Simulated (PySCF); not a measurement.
# C2H5BCl2 (SMILES ClBCCCl) at M06-2X/6-31G(d) (spherical functions)

What is the vertical singlet–triplet gap of C2H5BCl2 at M06-2X/6-31G* (spherical functions)? The job is set up through a Python script.

Program for the calculation: PySCF 2.14.0.

### Step 1. The structure to begin with

C2H5BCl2 has 10 atoms, charge 0, and is taken as a singlet. SMILES: `ClBCCCl`. The coordinates come from a GFN2-xTB relaxation. This is one conformer, not always the lowest.

Bond lengths: Cl1–B2 1.688 Å, B2–C3 1.584 Å, C3–C4 1.521 Å, C4–Cl5 1.791 Å, B2–H6 1.174 Å, C3–H7 1.094 Å, C3–H8 1.094 Å, C4–H9 1.090 Å, C4–H10 1.090 Å. Some angles: Cl1–B2–C3 121.1°, B2–C3–C4 115.8°, C3–C4–Cl5 110.8°, Cl1–B2–H6 118.7°, C3–B2–H6 120.2°, B2–C3–H7 108.8°, B2–C3–H8 109.1°, C4–C3–H7 108.9°, C4–C3–H8 108.9°, C3–C4–H9 111.5°.

### Step 2. The energy at M06-2X/6-31G(d) (spherical functions)

File input.py:

```python
from pyscf import gto, dft

mol = gto.M(
    atom='''
Cl    -3.632167    -0.459185     2.850387
B     -0.459506    -0.776564     2.759624
C      1.083966    -0.184777     0.264694
C     -0.476098     0.643641    -2.003469
Cl     1.509060     1.234161    -4.679283
H      0.595075    -1.461495     4.586838
H      2.490376     1.273845     0.679224
H      2.191893    -1.851289    -0.255982
H     -1.813287    -0.815360    -2.575508
H     -1.489293     2.397004    -1.626525
''',
    verbose=4,
    spin=0,
    max_memory=1860,
    basis='6-31g*',
    unit='bohr',
)

ks = dft.RKS(mol, xc='m06-2x')
ks.conv_tol = 1e-10
ks.grids.level = 5
ks.kernel()
if not ks.converged:
    ks = ks.newton().run(ks.mo_coeff, ks.mo_occ)

e_final = ks.e_tot
print(f'total energy: {e_final:.8f} hartree')
```

Launch:

```sh
$ OMP_NUM_THREADS=1 python input.py
```

Log:

```text
PySCF version 2.14.0

[INPUT] num. atoms = 10
[INPUT] num. electrons = 56
[INPUT] charge = 0
[INPUT] spin (= nelec alpha-beta = 2S) = 0
[INPUT] symmetry False subgroup None
[INPUT] Mole.unit = bohr
[INPUT] Symbol           X                Y                Z      unit          X                Y                Z       unit  Magmom
[INPUT]  1 Cl    -1.922060002656  -0.242990237596   1.508359842703 AA   -3.632167000000  -0.459185000000   2.850387000000 Bohr   0.0
[INPUT]  2 B     -0.243160103481  -0.410939971621   1.460330131508 AA   -0.459506000000  -0.776564000000   2.759624000000 Bohr   0.0
[INPUT]  3 C      0.573610104612  -0.097779777502   0.140070032667 AA    1.083966000000  -0.184777000000   0.264694000000 Bohr   0.0
[INPUT]  4 C     -0.251940211765   0.340600149214  -1.060190137585 AA   -0.476098000000   0.643641000000  -2.003469000000 Bohr   0.0
[INPUT]  5 Cl     0.798560161911   0.653089875806  -2.476169927045 AA    1.509060000000   1.234161000000  -4.679283000000 Bohr   0.0
[INPUT]  6 H      0.314900128788  -0.773389847874   2.427250139782 AA    0.595075000000  -1.461495000000   4.586838000000 Bohr   0.0
[INPUT]  7 H      1.317850225822   0.674089744244   0.359429861910 AA    2.490376000000   1.273845000000   0.679224000000 Bohr   0.0
[INPUT]  8 H      1.159899824375  -0.979659949627  -0.135459840806 AA    2.191893000000  -1.851289000000  -0.255982000000 Bohr   0.0
[INPUT]  9 H     -0.959550157257  -0.431469930696  -1.362900140142 AA   -1.813287000000  -0.815360000000  -2.575508000000 Bohr   0.0
[INPUT] 10 H     -0.788099915983   1.268439891284  -0.860719962992 AA   -1.489293000000   2.397004000000  -1.626525000000 Bohr   0.0

nuclear repulsion = 241.715666326973
number of shells = 44
number of NR pGTOs = 203
number of NR cGTOs = 88
basis = 6-31g*
ecp = {}

******** <class 'pyscf.dft.rks.RKS'> ********
method = RKS
initial guess = minao
damping factor = 0
level_shift factor = 0
DIIS = <class 'pyscf.scf.diis.CDIIS'>
diis_start_cycle = 1
diis_space = 8
diis_damp = 0
SCF conv_tol = 1e-10
SCF conv_tol_grad = None
SCF max_cycles = 50
direct_scf = True
direct_scf_tol = 1e-13
XC library pyscf.dft.libxc version 7.0.0
    S. Lehtola, C. Steigemann, M. J.T. Oliveira, and M. A.L. Marques.,  SoftwareX 7, 1–5 (2018)
XC functionals = m06-2x
    Y. Zhao and D. G. Truhlar.,  Theor. Chem. Acc. 120, 215 (2008)
    Y. Zhao and D. G. Truhlar.,  Theor. Chem. Acc. 120, 215 (2008)
radial grids:
    Treutler-Ahlrichs [JCP 102, 346 (1995); DOI:10.1063/1.469408] (M4) radial grids

becke partition: Becke, JCP 88, 2547 (1988); DOI:10.1063/1.454033
pruning grids: <function nwchem_prune>
grids dens level: 5
symmetrized grids: False
atomic radii adjust function: <function treutler_atomic_radii_adjust>
small_rho_cutoff = 0
Set gradient conv threshold to 1e-05
Initial guess from minao.
tot grids = 332912
init E= -1024.94654941881
  HOMO = -0.330379468725126  LUMO = -0.0611576923133081  gap/eV = 7.32590
cycle= 1 E= -1024.3419440901  delta_E= 0.605  |g|= 0.318  |ddm|= 2.79
  HOMO = -0.319884038502932  LUMO = -0.0297252902716427  gap/eV = 7.89562
cycle= 2 E= -1024.35719130247  delta_E= -0.0152  |g|= 0.267  |ddm|= 0.748
  HOMO = -0.342437830144986  LUMO = -0.0107698221523593  gap/eV = 9.02515
cycle= 3 E= -1024.37598215194  delta_E= -0.0188  |g|= 0.0335  |ddm|= 0.332
  HOMO = -0.347391242523853  LUMO = -0.0118924557154103  gap/eV = 9.12939
cycle= 4 E= -1024.37628198546  delta_E= -0.0003  |g|= 0.0166  |ddm|= 0.0508
  HOMO = -0.345817882191945  LUMO = -0.0111502338496732  gap/eV = 9.10677
cycle= 5 E= -1024.37635516909  delta_E= -7.32e-05  |g|= 0.00296  |ddm|= 0.0194
  HOMO = -0.345740022861794  LUMO = -0.0108933790889334  gap/eV = 9.11164
cycle= 6 E= -1024.37635776794  delta_E= -2.6e-06  |g|= 0.000683  |ddm|= 0.00489
  HOMO = -0.345853942354664  LUMO = -0.0109641288272662  gap/eV = 9.11282
cycle= 7 E= -1024.37635792387  delta_E= -1.56e-07  |g|= 0.000113  |ddm|= 0.00134
  HOMO = -0.345836874758801  LUMO = -0.0109524271077901  gap/eV = 9.11267
cycle= 8 E= -1024.37635792813  delta_E= -4.26e-09  |g|= 2.69e-05  |ddm|= 0.000209
  HOMO = -0.3458406313351  LUMO = -0.0109512004844254  gap/eV = 9.11281
cycle= 9 E= -1024.37635792843  delta_E= -3.02e-10  |g|= 4.95e-06  |ddm|= 6.18e-05
  HOMO = -0.3458405036313  LUMO = -0.0109515595719087  gap/eV = 9.11279
cycle= 10 E= -1024.37635792844  delta_E= -5e-12  |g|= 1.79e-06  |ddm|= 9.08e-06
  HOMO = -0.34584065203607  LUMO = -0.0109511427436457  gap/eV = 9.11281
Extra cycle  E= -1024.37635792844  delta_E= -4.32e-12  |g|= 1.4e-06  |ddm|= 3.97e-06
converged SCF energy = -1024.37635792844
total energy: -1024.37635793 hartree
```

Wall time 47 s (1 thread of Arm Neoverse V1, shared host); peak memory 0.46 GiB.

### Step 3. The triplet

File calc.py:

```python
from pyscf import gto, dft

system = gto.M(
    atom='''
Cl      -1.922060      -0.242990       1.508360
B       -0.243160      -0.410940       1.460330
C        0.573610      -0.097780       0.140070
C       -0.251940       0.340600      -1.060190
Cl       0.798560       0.653090      -2.476170
H        0.314900      -0.773390       2.427250
H        1.317850       0.674090       0.359430
H        1.159900      -0.979660      -0.135460
H       -0.959550      -0.431470      -1.362900
H       -0.788100       1.268440      -0.860720
''',
    basis='6-31g*',
    max_memory=1860,
    spin=2,
    verbose=4,
)

mf = dft.UKS(system, xc='m06-2x')
mf.grids.level = 5
mf.conv_tol = 1e-10
mf.kernel()
if not mf.converged:
    mf = mf.newton().run(mf.mo_coeff, mf.mo_occ)

e_final = mf.e_tot
print('E(%s) = %.9f' % ('M06-2X', e_final))
```

Launch:

```sh
$ OMP_NUM_THREADS=1 python calc.py
```

Log:

```text
PySCF version 2.14.0

[INPUT] num. atoms = 10
[INPUT] num. electrons = 56
[INPUT] charge = 0
[INPUT] spin (= nelec alpha-beta = 2S) = 2
[INPUT] symmetry False subgroup None
[INPUT] Mole.unit = angstrom
[INPUT] Symbol           X                Y                Z      unit          X                Y                Z       unit  Magmom
[INPUT]  1 Cl    -1.922060000000  -0.242990000000   1.508360000000 AA   -3.632166994982  -0.459184551008   2.850387297249 Bohr   0.0
[INPUT]  2 B     -0.243160000000  -0.410940000000   1.460330000000 AA   -0.459505804449  -0.776564053629   2.759623751486 Bohr   0.0
[INPUT]  3 C      0.573610000000  -0.097780000000   0.140070000000 AA    1.083965802312  -0.184777420460   0.264693938268 Bohr   0.0
[INPUT]  4 C     -0.251940000000   0.340600000000  -1.060190000000 AA   -0.476097599823   0.643640718027  -2.003468740003 Bohr   0.0
[INPUT]  5 Cl     0.798560000000   0.653090000000  -2.476170000000 AA    1.509059694033   1.234161234692  -4.679283137864 Bohr   0.0
[INPUT]  6 H      0.314900000000  -0.773390000000   2.427250000000 AA    0.595074756626  -1.461495287477   4.586837735851 Bohr   0.0
[INPUT]  7 H      1.317850000000   0.674090000000   0.359430000000 AA    2.490375573258   1.273845483308   0.679224260952 Bohr   0.0
[INPUT]  8 H      1.159900000000  -0.979660000000  -0.135460000000 AA    2.191893331883  -1.851289095191  -0.255982300834 Bohr   0.0
[INPUT]  9 H     -0.959550000000  -0.431470000000  -1.362900000000 AA   -1.813286702826  -0.815360130966  -2.575507735170 Bohr   0.0
[INPUT] 10 H     -0.788100000000   1.268440000000  -0.860720000000 AA   -1.489293158770   2.397004205443  -1.626525069936 Bohr   0.0

nuclear repulsion = 241.715666298129
number of shells = 44
number of NR pGTOs = 203
number of NR cGTOs = 88
basis = 6-31g*
ecp = {}

******** <class 'pyscf.dft.uks.UKS'> ********
method = UKS
initial guess = minao
damping factor = 0
level_shift factor = 0
DIIS = <class 'pyscf.scf.diis.CDIIS'>
diis_start_cycle = 1
diis_space = 8
diis_damp = 0
SCF conv_tol = 1e-10
SCF conv_tol_grad = None
SCF max_cycles = 50
direct_scf = True
direct_scf_tol = 1e-13
number electrons alpha = 29  beta = 27
XC library pyscf.dft.libxc version 7.0.0
    S. Lehtola, C. Steigemann, M. J.T. Oliveira, and M. A.L. Marques.,  SoftwareX 7, 1–5 (2018)
XC functionals = m06-2x
    Y. Zhao and D. G. Truhlar.,  Theor. Chem. Acc. 120, 215 (2008)
    Y. Zhao and D. G. Truhlar.,  Theor. Chem. Acc. 120, 215 (2008)
radial grids:
    Treutler-Ahlrichs [JCP 102, 346 (1995); DOI:10.1063/1.469408] (M4) radial grids

becke partition: Becke, JCP 88, 2547 (1988); DOI:10.1063/1.454033
pruning grids: <function nwchem_prune>
grids dens level: 5
symmetrized grids: False
atomic radii adjust function: <function treutler_atomic_radii_adjust>
small_rho_cutoff = 0
Set gradient conv threshold to 1e-05
tot grids = 332912
init E= -1024.94654948305
[... the frontier-level lines of each cycle are left out ...]


cycle= 1 E= -1024.14386150453  delta_E= 0.803  |g|= 0.206  |ddm|= 2.14


cycle= 2 E= -1024.15822396535  delta_E= -0.0144  |g|= 0.202  |ddm|= 0.494


cycle= 3 E= -1024.17928482381  delta_E= -0.0211  |g|= 0.0272  |ddm|= 0.214


cycle= 4 E= -1024.18032364011  delta_E= -0.00104  |g|= 0.0191  |ddm|= 0.0773


cycle= 5 E= -1024.18071439442  delta_E= -0.000391  |g|= 0.00746  |ddm|= 0.0381


cycle= 6 E= -1024.18084420859  delta_E= -0.00013  |g|= 0.00382  |ddm|= 0.0262


cycle= 7 E= -1024.18088570122  delta_E= -4.15e-05  |g|= 0.00124  |ddm|= 0.0186


cycle= 8 E= -1024.18089103717  delta_E= -5.34e-06  |g|= 0.000825  |ddm|= 0.00641


cycle= 9 E= -1024.18089215666  delta_E= -1.12e-06  |g|= 0.000206  |ddm|= 0.00332


cycle= 10 E= -1024.18089223219  delta_E= -7.55e-08  |g|= 0.000118  |ddm|= 0.000563


cycle= 11 E= -1024.18089225946  delta_E= -2.73e-08  |g|= 3.84e-05  |ddm|= 0.000475


cycle= 12 E= -1024.18089226309  delta_E= -3.63e-09  |g|= 2.56e-05  |ddm|= 0.000172


cycle= 13 E= -1024.18089226422  delta_E= -1.13e-09  |g|= 9.46e-06  |ddm|= 0.0001


cycle= 14 E= -1024.18089226433  delta_E= -1.07e-10  |g|= 6.18e-06  |ddm|= 2.91e-05


cycle= 15 E= -1024.1808922644  delta_E= -6.5e-11  |g|= 2.72e-06  |ddm|= 2.43e-05


Extra cycle  E= -1024.18089226441  delta_E= -1.05e-11  |g|= 2.35e-06  |ddm|= 6.79e-06
converged SCF energy = -1024.18089226441  <S^2> = 2.0048151  2S+1 = 3.0032084
E(M06-2X) = -1024.180892264
```

It took 2.1 min on 1 thread of Arm Neoverse V1, shared host; peak memory 0.52 GiB.

### Step 4. Results

At M06-2X/6-31G* (spherical functions):

| quantity | value |
| --- | --- |
| singlet: total energy | -1024.37636 Eh |
| singlet: dipole moment | 1.59 D |
| singlet: HOMO energy | -9.41 eV |
| singlet: LUMO energy | -0.30 eV |
| singlet: HOMO–LUMO gap | 9.11 eV |
| triplet: total energy | -1024.18089 Eh |
| triplet: dipole moment | 0.54 D |
| triplet: HOMO energy (highest over α and β) | -4.32 eV |
| triplet: ⟨S²⟩ | 2.005 |
| vertical energy of the triplet above the singlet | 5.319 eV |

**Reading.** At this shape the triplet lies 5.32 eV (123 kcal/mol) above the singlet.
